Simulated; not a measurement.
# Ionising cadmium step by step, Cd to Cd⁵⁺

How much does each further electron of cadmium cost? Each ion is computed in its NIST ground configuration. Each value is a difference of total energies (Δ-SCF).

The numbers are computed with a radial shooting solver on a logarithmic mesh, Libxc functionals (Dirac Kohn-Sham, BLYP, spin-unpolarised, spherical densities, point nucleus; open shells fill j = l - 1/2 first), except any that are marked as measured or tabulated.

**1. Starting point**

- element: cadmium (Z = 48)
- charges: 0 to 5
- first configuration: [Kr] 4d10 5s2
- last configuration: [Kr] 4d7

**2. Cd, [Kr] 4d10 5s2**

Settings of this run:

```text
Z 48
configuration [Kr] 4d10 5s2
relativity Dirac
functional b88,lyp
spin unpolarised
j_filling energy
nucleus point
c 137.035999084
```

**3. Cd⁺, [Kr] 4d10 5s1**

Input: that of step 2 with these lines changed.

```diff
@@ -1,3 +1,3 @@
 Z 48
-configuration [Kr] 4d10 5s2
+configuration [Kr] 4d10 5s1 5p0 6s0
 relativity Dirac
```

**4. Cd²⁺, [Kr] 4d10**

Settings of this run:

```text
Z 48
configuration [Kr] 4d10 5s0 5p0
relativity Dirac
functional b88,lyp
spin unpolarised
j_filling energy
nucleus point
c 137.035999084
```

**5. Cd³⁺, [Kr] 4d9**

Input: that of step 4 with these lines changed.

```diff
@@ -1,3 +1,3 @@
 Z 48
-configuration [Kr] 4d10 5s0 5p0
+configuration [Kr] 4d9 5s0 5p0
 relativity Dirac
```

**6. Cd⁴⁺, [Kr] 4d8**

Input: that of step 5 with these lines changed.

```diff
@@ -1,3 +1,3 @@
 Z 48
-configuration [Kr] 4d9 5s0 5p0
+configuration [Kr] 4d8
 relativity Dirac
```

**7. Cd⁵⁺, [Kr] 4d7**

Input: that of step 6 with these lines changed.

```diff
@@ -1,3 +1,3 @@
 Z 48
-configuration [Kr] 4d8
+configuration [Kr] 4d7 5s0 5p0
 relativity Dirac
```

Before running it: what results should come out? Wanted: for each run, species; configuration; Δ-SCF; −ε(HOMO); NIST; error.

**Answer**, as computed:

| species | configuration | Δ-SCF (eV) | −ε(HOMO) (eV) | NIST (eV) | error (%) |
| --- | --- | --- | --- | --- | --- |
| Cd | [Kr] 4d10 5s2 | 9.320 | 5.650 | 8.994 (exp.) | +3.6 |
| Cd⁺ | [Kr] 4d10 5s1 | 17.298 | 13.163 | 16.908 (exp.) | +2.3 |
| Cd²⁺ | [Kr] 4d10 | 37.585 | 30.059 | 37.47 (exp.) | +0.3 |
| Cd³⁺ | [Kr] 4d9 | 53.558 | 45.352 | 51 (theory) | +5.0 |
| Cd⁴⁺ | [Kr] 4d8 | 70.760 | 61.968 | 68 (theory) | +4.2 |

Reference values: NIST Atomic Spectra Database (exp. measured, semi-emp. semi-empirical, theory a theoretical value adopted there). The steepest step, after dividing by the final charge, comes at Cd²⁺ in [Kr] 4d10, where the value goes from 17.298 to 37.585 eV. There the highest level belongs to another shell. The Δ-SCF values miss the measured or semi-empirical entries by +2.1 % in the signed mean; the largest miss is +3.6 % (Cd). Minus the highest eigenvalue gives 61 to 88 % of the Δ-SCF value along the ladder. Spin polarisation and multiplet splitting are left out, so open shells lie too high by an amount that depends on their filling.

**Sources of the measured values.**

NIST Atomic Spectra Database reports: ionisation energy of Cd 8.99382 eV; ionisation energy of Cd⁺ 16.9083 eV; ionisation energy of Cd²⁺ 37.468 ± 0.006 eV.

Timing: 6 timed runs behind this needed 0.16 to 4.7 s of wall time each (median 0.17 s), on one thread (processor not recorded).
